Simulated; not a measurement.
# CHFS₂Si: single points with varied inputs

How do the results and run time of CHFS₂Si respond when the settings are drawn wide?

Program: an electronic-structure code, Gaussian basis. Level of theory: the settings change from run to run. These are calculated values, not measurements.

**1. The molecule**

The geometry comes from an earlier relaxation with PBE0-D4 in a triple-zeta def2 set; it is a stationary point.

SMILES `F[SiH]1SC1=S`, 6 atoms, charge 0, spin multiplicity 1.

Atoms are counted from 1 here; the program's logs count them from 0.

Bond lengths: F1–Si2 1.583 Å, Si2–S3 2.093 Å, Si2–C4 1.813 Å, Si2–H6 1.471 Å, S3–C4 1.803 Å, C4–S5 1.597 Å. Angles: F1–Si2–S3 119.2°, F1–Si2–C4 121.1°, F1–Si2–H6 108.0°, S3–Si2–C4 54.4°, S3–Si2–H6 120.5°, C4–Si2–H6 124.8°, Si2–S3–C4 54.9°, Si2–C4–S3 70.7°, Si2–C4–S5 155.8°, S3–C4–S5 133.5°.

**2. B3LYP5/aug-cc-pVDZ**

The input, in.yaml:

```yaml
crystal:
  periodic: [false, false, false]
  atoms:
    - {symbol: F, position_ang: [-0.922985, -1.129723, 1.486830]}
    - {symbol: Si, position_ang: [0.077813, -0.145879, 0.753946]}
    - {symbol: S, position_ang: [1.216490, -0.857824, -0.851410]}
    - {symbol: C, position_ang: [-0.157199, 0.301992, -0.987024]}
    - {symbol: S, position_ang: [-0.855494, 1.039438, -2.219151]}
    - {symbol: H, position_ang: [0.683374, 0.727996, 1.770609]}
basis:
  gaussian: {orbitals: aug-cc-pVDZ}
hamiltonian: {xc: {name: B3LYP5}}
```

The run is started by

```
$ dft run in.yaml --threads 2 --pin off --events-out ev --progress --plain --max-ram 4352MiB
```

Output:

```text
Functional definition: B3LYP5
  name "B3LYP5"
  cite "Stephens, Devlin, Chabalowski & Frisch, J. Phys. Chem. 98, 11623 (1994) doi:10.1021/j100096a001"
  cite "Becke, Phys. Rev. A 38, 3098 (1988) doi:10.1103/PhysRevA.38.3098"
  cite "Lee, Yang & Parr, Phys. Rev. B 37, 785 (1988) doi:10.1103/PhysRevB.37.785"
  cite "Vosko, Wilk & Nusair, Can. J. Phys. 58, 1200 (1980) doi:10.1139/p80-159"
  parameter a0 = 0.2
  parameter ax = 0.72
  parameter ac = 0.81
  exchange = (1 - a0 - ax)*slater_x + ax*b88_x + a0*exact_x
  correlation = (1 - ac)*vwn5_c + ac*lyp_c
1493 factors; their error is unknown
mean field evaluation 1: about -33308.2712 eV, gradient 5.3e1 eV
mean field evaluation 2: about -33292.9435 eV, gradient 9.1e1 eV
mean field evaluation 4: about -33314.3137 eV, gradient 7.3e0 eV
mean field evaluation 8: about -33314.4504 eV, gradient 1.7e-1 eV
mean field evaluation 16: about -33314.6327 eV, gradient 5.6e-5 eV
mean field -33314.63271415 eV, -1224.2901707758 hartree, gradient 5.6e-5 eV, S^2 0.000000; 0 other end points of the search recorded, 0 dependent functions left out
reference -33314.63299997 eV, -1224.2901812794 hartree; 31, 31 occupied and 105, 105 virtual orbitals, 1493 factors
Total energy: -33314.63299997 eV, -1224.2901812794 hartree
```

Wall time 3.6 s (2 threads of Intel Xeon Platinum 8259CL at 2.50GHz, shared host); peak memory 0.33 GiB.

**3. wPBEh/aug-cc-pVTZ**

This run has high accuracy, the search for lower states set to light.

in.yaml, as its differences from that of step 2:

```diff
@@ -10,3 +10,6 @@
 basis:
-  gaussian: {orbitals: aug-cc-pVDZ}
-hamiltonian: {xc: {name: B3LYP5}}
+  gaussian: {orbitals: aug-cc-pVTZ}
+hamiltonian: {xc: {name: wPBEh}}
+accuracy: high
+scf: {lower_state_search: light}
+output: {forces: true}
```

Launched as before.

Output:

```text
Functional definition: wPBEh
  name "wPBEh"
  cite "Heyd, Scuseria & Ernzerhof, J. Chem. Phys. 118, 8207 (2003) doi:10.1063/1.1564060"
  cite "Krukau, Vydrov, Izmaylov & Scuseria, J. Chem. Phys. 125, 224106 (2006) doi:10.1063/1.2404663"
  cite "Heyd & Scuseria, J. Chem. Phys. 120, 7274 (2004) doi:10.1063/1.1668634"
  cite "Ernzerhof & Perdew, J. Chem. Phys. 109, 3313 (1998) doi:10.1063/1.476928"
  cite "Perdew, Burke & Ernzerhof, Phys. Rev. Lett. 77, 3865 (1996) doi:10.1103/PhysRevLett.77.3865"
  parent pbe
  parameter a = 0.25
  parameter omega = 0.11/bohr
  exchange = wpbe_x - a*pbe_x_sr(omega) + a*exact_x_sr(omega)
  correlation = pbe_c
3916 factors; integrals over basis functions are off by at most 3.1e-9 eV
165 factors; integrals over basis functions are off by at most 2.4e-9 eV
mean field evaluation 1: about -33302.7201 eV, gradient 5.5e1 eV
mean field evaluation 2: about -33285.3287 eV, gradient 9.6e1 eV
mean field evaluation 4: about -33308.8383 eV, gradient 8.4e0 eV
mean field evaluation 8: about -33309.2542 eV, gradient 1.2e0 eV
mean field evaluation 16: about -33309.2590 eV, gradient 8.6e-4 eV
mean field -33309.25899741 eV, -1224.0926903281 hartree, gradient 1.3e-8 eV, S^2 0.000000; 0 other end points of the search recorded, 0 dependent functions left out
the calculation of the forces begins
reference -33309.25900375 eV, -1224.0926905611 hartree; 31, 31 occupied and 234, 234 virtual orbitals, 3916 factors
Total energy: -33309.25900375 eV, -1224.0926905611 hartree
Atom 0 at    -0.922985    -1.129723     1.486830 Å, force    -0.236803    -0.245467     0.167122 eV/Å
Atom 1 at     0.077813    -0.145879     0.753946 Å, force     0.130259     0.285580     0.068472 eV/Å
Atom 2 at     1.216490    -0.857824    -0.851410 Å, force     0.175924    -0.133500    -0.140366 eV/Å
Atom 3 at    -0.157199     0.301992    -0.987024 Å, force     0.016804    -0.029191     0.050295 eV/Å
Atom 4 at    -0.855494     1.039438    -2.219151 Å, force    -0.101941     0.108226    -0.169545 eV/Å
Atom 5 at     0.683374     0.727996     1.770609 Å, force     0.015758     0.014352     0.024022 eV/Å
Dipole moment:     0.246195     0.014259     0.412017 e Å
```

Wall time 49 s (2 threads of Intel Xeon Platinum 8259CL at 2.50GHz, shared host); peak memory 2.1 GiB.

Largest force 0.380 eV/Å, dipole 2.31 D.

**4. B97M-V/def2-mTZVP**

Options: high accuracy.

in.yaml, as its differences from that of step 3:

```diff
@@ -10,6 +10,4 @@
 basis:
-  gaussian: {orbitals: aug-cc-pVTZ}
-hamiltonian: {xc: {name: wPBEh}}
+  gaussian: {orbitals: def2-mTZVP}
+hamiltonian: {xc: {name: B97M-V}}
 accuracy: high
-scf: {lower_state_search: light}
-output: {forces: true}
```

The command is unchanged.

Output:

```text
Functional definition: B97M-V
  name "B97M-V"
  cite "Mardirossian & Head-Gordon, J. Chem. Phys. 142, 074111 (2015) doi:10.1063/1.4907719"
  cite "Becke, J. Chem. Phys. 107, 8554 (1997) doi:10.1063/1.475007"
  cite "Vydrov & Van Voorhis, J. Chem. Phys. 133, 244103 (2010) doi:10.1063/1.3521275"
  # Of w^i u^j: cxij and so on, Table III.
  parameter cx00 = 1.000
  parameter cx01 = 1.308
  parameter cx02 = 1.901
  parameter cx10 = 0.416
  parameter cx11 = 3.070
  parameter css00 = 1.000
  parameter css02 = -1.855
  parameter css10 = -5.668
  parameter css32 = -20.497
  parameter css42 = -20.364
  parameter cos00 = 1.000
  parameter cos01 = 1.573
  parameter cos03 = -6.298
  parameter cos10 = 2.535
  parameter cos32 = -6.427
  parameter b = 6.0
  parameter c = 0.01
  gx(w, u) = cx00 + cx01*u + cx02*u^2 + (cx10 + cx11*u)*w
  gss(w, u) = css00 + css02*u^2 + css10*w + (css32*w^3 + css42*w^4)*u^2
  gos(w, u) = cos00 + cos01*u + cos03*u^3 + cos10*w + cos32*w^3*u^2
  exchange = spin_sum(e_x_unif_s*gx(b97_w, b97_u_x))
  correlation = spin_sum(e_c_pw_mod_same_spin*gss(b97_w, b97_u_same))
      + integral(e_c_pw_mod_opposite_spin*gos(b97_w_opposite, b97_u_opposite)) + vv10(b, c)
2017 factors; integrals over basis functions are off by at most 5.5e-9 eV
mean field evaluation 1: about -33306.9250 eV, gradient 5.3e1 eV
mean field evaluation 2: about -33288.8525 eV, gradient 9.6e1 eV
mean field evaluation 4: about -33312.5439 eV, gradient 1.0e1 eV
mean field evaluation 8: about -33312.8676 eV, gradient 3.6e-1 eV
mean field evaluation 16: about -33312.8679 eV, gradient 8.4e-5 eV
mean field -33312.86793190 eV, -1224.2253162244 hartree, gradient 7.7e-8 eV, S^2 0.000000; 0 other end points of the search recorded, 0 dependent functions left out
reference -33312.86793710 eV, -1224.2253164154 hartree; 31, 31 occupied and 76, 76 virtual orbitals, 2017 factors
Total energy: -33312.86793710 eV, -1224.2253164154 hartree
```

Run time: 27 s. Hardware: 2 threads of Intel Xeon Platinum 8259CL at 2.50GHz, shared host; peak memory 0.54 GiB.

**5. PBE-QIDH/def2-SVPD**

Set apart from the defaults: density fitting with cc-pVTZ-jkfit, a grid of angular degree 23.

in.yaml, as its differences from that of step 4:

```diff
@@ -10,4 +10,3 @@
 basis:
-  gaussian: {orbitals: def2-mTZVP}
-hamiltonian: {xc: {name: B97M-V}}
-accuracy: high
+  gaussian: {orbitals: def2-SVPD, fitting: {mean_field: cc-pVTZ-jkfit}, final_grid: {core_spheres: 8, valence_spheres: 7, degree: 23}}
+hamiltonian: {xc: {name: PBE-QIDH}}
```

The command is unchanged.

Output:

```text
Functional definition: PBE-QIDH
  name "PBE-QIDH"
  cite "Brémond, Sancho-García, Pérez-Jiménez & Adamo, J. Chem. Phys. 141, 031101 (2014) doi:10.1063/1.4890314"
  cite "Perdew, Burke & Ernzerhof, Phys. Rev. Lett. 77, 3865 (1996) doi:10.1103/PhysRevLett.77.3865"
  parameter a = 3^(-1/3)
  parameter c = 1/3
  exchange = (1 - a)*pbe_x + a*exact_x
  correlation = (1 - c)*pbe_c + c*(mp2_os + mp2_ss)
551 factors; integrals over basis functions are off by at most 2.8e-1 eV
mean field evaluation 1: about -33274.6316 eV, gradient 2.8e1 eV
mean field evaluation 2: about -33274.6313 eV, gradient 2.8e1 eV
mean field evaluation 4: about -33276.3928 eV, gradient 2.4e0 eV
mean field evaluation 8: about -33276.4214 eV, gradient 6.9e-2 eV
mean field evaluation 16: about -33276.4215 eV, gradient 1.2e-4 eV
mean field -33276.42148925 eV, -1222.8859341615 hartree, gradient 4.2e-6 eV, S^2 0.000000; 0 other end points of the search recorded, 0 dependent functions left out
17 core orbitals not correlated: weight in the atoms' cores, before any rotation towards them, 1.000 or more for the frozen orbitals, at most 0.000 for the correlated occupied ones
reference -33276.42150542 eV, -1222.8859347557 hartree; 14, 14 occupied and 98, 98 virtual orbitals, 551 factors
second order -21.79934609 eV of doubles, -0.00000000 eV of singles
Total energy: -33283.68795412 eV, -1223.1529718200 hartree
```

Wall time 2.4 s (2 threads of Intel Xeon Platinum 8259CL at 2.50GHz, shared host).

**6. HSE06/ANO-RCC-VTZP**

This run has atoms shaken by 0.03 Å.

The input, in.yaml:

```yaml
crystal:
  periodic: [false, false, false]
  atoms:
    - {symbol: F, position_ang: [-0.919066, -1.130754, 1.508870]}
    - {symbol: Si, position_ang: [0.056545, -0.112163, 0.743004]}
    - {symbol: S, position_ang: [1.202758, -0.846183, -0.797676]}
    - {symbol: C, position_ang: [-0.163910, 0.291373, -0.996316]}
    - {symbol: S, position_ang: [-0.837914, 1.043209, -2.205857]}
    - {symbol: H, position_ang: [0.665087, 0.716476, 1.789538]}
basis:
  gaussian: {orbitals: ANO-RCC-VTZP}
hamiltonian: {xc: {name: HSE06}}
```

The command is unchanged.

Output:

```text
Functional definition: HSE06
  name "HSE06"
  cite "Heyd, Scuseria & Ernzerhof, J. Chem. Phys. 118, 8207 (2003) doi:10.1063/1.1564060"
  cite "Krukau, Vydrov, Izmaylov & Scuseria, J. Chem. Phys. 125, 224106 (2006) doi:10.1063/1.2404663"
  cite "Heyd & Scuseria, J. Chem. Phys. 120, 7274 (2004) doi:10.1063/1.1668634"
  cite "Ernzerhof & Perdew, J. Chem. Phys. 109, 3313 (1998) doi:10.1063/1.476928"
  cite "Perdew, Burke & Ernzerhof, Phys. Rev. Lett. 77, 3865 (1996) doi:10.1103/PhysRevLett.77.3865"
  parent pbe
  parameter a = 0.25
  parameter omega = 0.11/bohr
  # The whole range is PBE's own exchange, as in plane waves. The composition of these papers is wPBEh.
  exchange = pbe_x - a*pbe_x_sr(omega) + a*exact_x_sr(omega)
  correlation = pbe_c
1562 factors; their error is unknown
84 factors; integrals over basis functions are off by at most 9.2e-6 eV
mean field evaluation 1: about -33380.4972 eV, gradient 5.0e1 eV
mean field evaluation 2: about -33366.7096 eV, gradient 8.8e1 eV
mean field evaluation 4: about -33385.5155 eV, gradient 7.0e0 eV
mean field evaluation 8: about -33385.6281 eV, gradient 1.7e-1 eV
mean field evaluation 16: about -33385.8767 eV, gradient 1.6e-4 eV
mean field -33385.87673735 eV, -1226.9083403378 hartree, gradient 3.8e-5 eV, S^2 0.000000; 0 other end points of the search recorded, 0 dependent functions left out
reference -33385.87679807 eV, -1226.9083425690 hartree; 31, 31 occupied and 145, 145 virtual orbitals, 1562 factors
Total energy: -33385.87679807 eV, -1226.9083425690 hartree
Relativity: scalar
```

Run time: 8 s. Hardware: 2 threads of Intel Xeon Platinum 8259CL at 2.50GHz, shared host; peak memory 0.51 GiB.

**7. HSE06/def2-SVPD**

This run has charge -1, multiplicity 2, a point charge of 1.00 e beside it.

The input, in.yaml:

```yaml
crystal:
  periodic: [false, false, false]
  atoms:
    - {symbol: F, position_ang: [-0.922985, -1.129723, 1.486830]}
    - {symbol: Si, position_ang: [0.077813, -0.145879, 0.753946]}
    - {symbol: S, position_ang: [1.216490, -0.857824, -0.851410]}
    - {symbol: C, position_ang: [-0.157199, 0.301992, -0.987024]}
    - {symbol: S, position_ang: [-0.855494, 1.039438, -2.219151]}
    - {symbol: H, position_ang: [0.683374, 0.727996, 1.770609]}
basis:
  gaussian: {orbitals: def2-SVPD, point_charges: [{charge: 1.00, position_ang: [3.786, 0.596, 0.980]}]}
total_charge: -1
magnetization: {spin_polarized: true, initial_magnetization: 1}
hamiltonian: {xc: {name: HSE06}}
```

Launched as before.

Output:

```text
Functional definition: HSE06
  name "HSE06"
  cite "Heyd, Scuseria & Ernzerhof, J. Chem. Phys. 118, 8207 (2003) doi:10.1063/1.1564060"
  cite "Krukau, Vydrov, Izmaylov & Scuseria, J. Chem. Phys. 125, 224106 (2006) doi:10.1063/1.2404663"
  cite "Heyd & Scuseria, J. Chem. Phys. 120, 7274 (2004) doi:10.1063/1.1668634"
  cite "Ernzerhof & Perdew, J. Chem. Phys. 109, 3313 (1998) doi:10.1063/1.476928"
  cite "Perdew, Burke & Ernzerhof, Phys. Rev. Lett. 77, 3865 (1996) doi:10.1103/PhysRevLett.77.3865"
  parent pbe
  parameter a = 0.25
  parameter omega = 0.11/bohr
  # The whole range is PBE's own exchange, as in plane waves. The composition of these papers is wPBEh.
  exchange = pbe_x - a*pbe_x_sr(omega) + a*exact_x_sr(omega)
  correlation = pbe_c
1222 factors; integrals over basis functions are off by at most 8.2e-4 eV
124 factors; integrals over basis functions are off by at most 7.7e-7 eV
mean field evaluation 1: about -33296.2199 eV, gradient 1.5e1 eV
mean field evaluation 2: about -33295.5480 eV, gradient 1.8e1 eV
mean field evaluation 4: about -33297.6721 eV, gradient 2.6e0 eV
mean field evaluation 8: about -33297.8407 eV, gradient 6.1e-1 eV
mean field evaluation 16: about -33297.8441 eV, gradient 2.5e-3 eV
mean field -33297.84414439 eV, -1223.6732022171 hartree, gradient 5.8e-5 eV, S^2 0.756611; 1 other end points of the search recorded, 0 dependent functions left out
reference -33297.84419090 eV, -1223.6732039263 hartree; 32, 31 occupied and 97, 98 virtual orbitals, 1222 factors
Total energy: -33297.84419090 eV, -1223.6732039263 hartree
```

Run time: 9 s. Hardware: 2 threads of Intel Xeon Platinum 8259CL at 2.50GHz, shared host; peak memory 0.47 GiB.

⟨S²⟩ 0.757.

**8. BLYP/cc-pVTZ**

Options: D4 dispersion.

in.yaml, as its differences from that of step 7:

```diff
@@ -10,5 +10,4 @@
 basis:
-  gaussian: {orbitals: def2-SVPD, point_charges: [{charge: 1.00, position_ang: [3.786, 0.596, 0.980]}]}
-total_charge: -1
-magnetization: {spin_polarized: true, initial_magnetization: 1}
-hamiltonian: {xc: {name: HSE06}}
+  gaussian: {orbitals: cc-pVTZ}
+hamiltonian: {xc: {name: BLYP}, dispersion: d4}
+output: {forces: true}
```

Same command.

Output:

```text
Functional definition: BLYP
  name "BLYP"
  cite "Becke, Phys. Rev. A 38, 3098 (1988) doi:10.1103/PhysRevA.38.3098"
  cite "Lee, Yang & Parr, Phys. Rev. B 37, 785 (1988) doi:10.1103/PhysRevB.37.785"
  parameter beta = 0.0042
  parameter a = 0.04918
  parameter b = 0.132
  parameter c = 0.2533
  parameter d = 0.349
  exchange = b88_x(beta = beta)
  correlation = lyp_c(a = a, b = b, c = c, d = d)
1181 factors; their error is unknown
mean field evaluation 1: about -33312.6646 eV, gradient 6.6e1 eV
mean field evaluation 2: about -33275.1762 eV, gradient 1.3e2 eV
mean field evaluation 4: about -33320.7308 eV, gradient 1.8e1 eV
mean field evaluation 8: about -33321.6197 eV, gradient 3.2e-1 eV
mean field evaluation 16: about -33321.5606 eV, gradient 8.2e-4 eV
mean field -33321.56056295 eV, -1224.5447645233 hartree, gradient 4.0e-5 eV, S^2 0.000000; 0 other end points of the search recorded, 0 dependent functions left out
the calculation of the forces begins
reference -33321.56088412 eV, -1224.5447763264 hartree; 31, 31 occupied and 145, 145 virtual orbitals, 1181 factors
Total energy: -33322.02491720 eV, -1224.5618292276 hartree
Atom 0 at    -0.922985    -1.129723     1.486830 Å, force    -0.738396    -0.760672     0.561172 eV/Å
Atom 1 at     0.077813    -0.145879     0.753946 Å, force     0.285483     0.863122     0.192338 eV/Å
Atom 2 at     1.216490    -0.857824    -0.851410 Å, force     1.038993    -0.797226    -0.470309 eV/Å
Atom 3 at    -0.157199     0.301992    -0.987024 Å, force    -0.198138     0.132245     0.398718 eV/Å
Atom 4 at    -0.855494     1.039438    -2.219151 Å, force    -0.468315     0.487312    -0.788696 eV/Å
Atom 5 at     0.683374     0.727996     1.770609 Å, force     0.080374     0.075218     0.106777 eV/Å
Dipole moment:     0.224215    -0.005798     0.394360 e Å
```

It took 3 s on 2 threads of Intel Xeon Platinum 8259CL at 2.50GHz, shared host.

Largest force 1.391 eV/Å, dipole 2.18 D.

**9. SVWN5/cc-pVDZ**

This run has atoms shaken by 0.03 Å, density fitting with def2-universal-jkfit, relativity set to none.

The input, in.yaml:

```yaml
crystal:
  periodic: [false, false, false]
  atoms:
    - {symbol: F, position_ang: [-0.904589, -1.150725, 1.451086]}
    - {symbol: Si, position_ang: [0.021984, -0.160883, 0.802560]}
    - {symbol: S, position_ang: [1.182694, -0.862509, -0.825756]}
    - {symbol: C, position_ang: [-0.154227, 0.303722, -0.965256]}
    - {symbol: S, position_ang: [-0.883459, 1.015001, -2.209119]}
    - {symbol: H, position_ang: [0.683600, 0.736792, 1.796254]}
basis:
  gaussian: {orbitals: cc-pVDZ, fitting: {mean_field: def2-universal-jkfit}}
hamiltonian: {xc: {name: SVWN5}, pseudopotentials: {relativity: none}}
```

Launched as before.

Output:

```text
Functional definition: SVWN5
  name "SVWN5"
  cite "Dirac, Proc. Camb. Phil. Soc. 26, 376 (1930) doi:10.1017/S0305004100016108"
  cite "Slater, Phys. Rev. 81, 385 (1951) doi:10.1103/PhysRev.81.385"
  cite "Vosko, Wilk & Nusair, Can. J. Phys. 58, 1200 (1980) doi:10.1139/p80-159"
  exchange = slater_x
  correlation = vwn5_c
554 factors; integrals over basis functions are off by at most 3.2e-1 eV
mean field evaluation 1: about -33180.9123 eV, gradient 5.1e1 eV
mean field evaluation 2: about -33157.9013 eV, gradient 1.0e2 eV
mean field evaluation 4: about -33186.1988 eV, gradient 1.3e1 eV
mean field evaluation 8: about -33186.7968 eV, gradient 1.8e-1 eV
mean field evaluation 16: about -33186.7954 eV, gradient 2.2e-5 eV
mean field -33186.79535773 eV, -1219.5922345786 hartree, gradient 2.2e-5 eV, S^2 0.000000; 0 other end points of the search recorded, 0 dependent functions left out
reference -33186.79538820 eV, -1219.5922356984 hartree; 31, 31 occupied and 56, 56 virtual orbitals, 554 factors
Total energy: -33186.79538820 eV, -1219.5922356984 hartree
```

Run time: 0.65 s. Hardware: 2 threads of Intel Xeon Platinum 8259CL at 2.50GHz, shared host.

**10. MP2/def2-SVPD**

Set apart from the defaults: atoms shaken by 0.03 Å, correlated electrons set to outside_noble_gas.

The input, in.yaml:

```yaml
crystal:
  periodic: [false, false, false]
  atoms:
    - {symbol: F, position_ang: [-0.908610, -1.143441, 1.487718]}
    - {symbol: Si, position_ang: [0.043161, -0.200389, 0.731929]}
    - {symbol: S, position_ang: [1.226648, -0.872624, -0.801574]}
    - {symbol: C, position_ang: [-0.129560, 0.322510, -0.960926]}
    - {symbol: S, position_ang: [-0.869963, 1.031600, -2.250279]}
    - {symbol: H, position_ang: [0.679361, 0.711777, 1.785655]}
basis:
  gaussian: {orbitals: def2-SVPD}
hamiltonian: {xc: {name: HF}}
correlation: {method: mp2, electrons: outside_noble_gas}
```

The command is unchanged.

Output:

```text
Functional definition: HF
  name "HF"
  cite "Fock, Z. Phys. 61, 126 (1930) doi:10.1007/BF01340294"
  parent pbe
  exchange = exact_x
  correlation = 0
1222 factors; integrals over basis functions are off by at most 8.5e-4 eV
mean field evaluation 1: about -33235.0757 eV, gradient 2.9e1 eV
mean field evaluation 2: about -33235.1809 eV, gradient 2.9e1 eV
mean field evaluation 4: about -33237.4782 eV, gradient 3.6e0 eV
mean field evaluation 8: about -33237.5572 eV, gradient 5.4e-1 eV
mean field evaluation 16: about -33237.5621 eV, gradient 2.5e-6 eV
mean field -33237.56214379 eV, -1221.4578795555 hartree, gradient 2.5e-6 eV, S^2 0.000000; 0 other end points of the search recorded, 0 dependent functions left out; unrestricted orbitals would lower it
17 core orbitals not correlated: weight in the atoms' cores, before any rotation towards them, 1.000 or more for the frozen orbitals, at most 0.000 for the correlated occupied ones
reference -33237.56214379 eV, -1221.4578795555 hartree; 14, 14 occupied and 98, 98 virtual orbitals, 1222 factors
second order -18.97451423 eV of doubles, -0.00000000 eV of singles
Total energy: -33256.53665802 eV, -1222.1551800919 hartree
```

Run time: 2.7 s. Hardware: 2 threads of Intel Xeon Platinum 8259CL at 2.50GHz, shared host; peak memory 0.31 GiB.

**11. All runs side by side**

```csv
level,charge,multiplicity,geometry,functions,energy (eV),time
B3LYP5/aug-cc-pVDZ,0,1,relaxed,136,-33314.633,3.6 s
wPBEh/aug-cc-pVTZ,0,1,relaxed,265,-33309.259,49 s
B97M-V/def2-mTZVP,0,1,relaxed,107,-33312.868,27 s
PBE-QIDH/def2-SVPD,0,1,relaxed,129,-33283.688,2.4 s
HSE06/ANO-RCC-VTZP,0,1,shaken,176,-33385.877,8 s
HSE06/def2-SVPD,-1,2,"relaxed, point charge",129,-33297.844,9 s
BLYP/cc-pVTZ,0,1,relaxed,176,-33322.025,3 s
SVWN5/cc-pVDZ,0,1,shaken,87,-33186.795,0.65 s
MP2/def2-SVPD,0,1,shaken,129,-33256.537,2.7 s
```

**12. Results**

```
                                         quantity                    value
                                             runs                        9
                                         quickest    SVWN5/cc-pVDZ, 0.65 s
                                          slowest  wPBEh/aug-cc-pVTZ, 49 s
spread of total energies, same state and geometry                  38.3 eV
                  dipole, same state and geometry           2.18 to 2.31 D
```

What this shows: Run time spans a factor of 75, from SVWN5/cc-pVDZ to wPBEh/aug-cc-pVTZ. The jobs differ in tasks and options as well as level. At the PBE0-D4/def2-TZVP geometry and in the same state, runs without warnings or point charges leave forces up to 1.39 eV/Å (BLYP/cc-pVTZ).
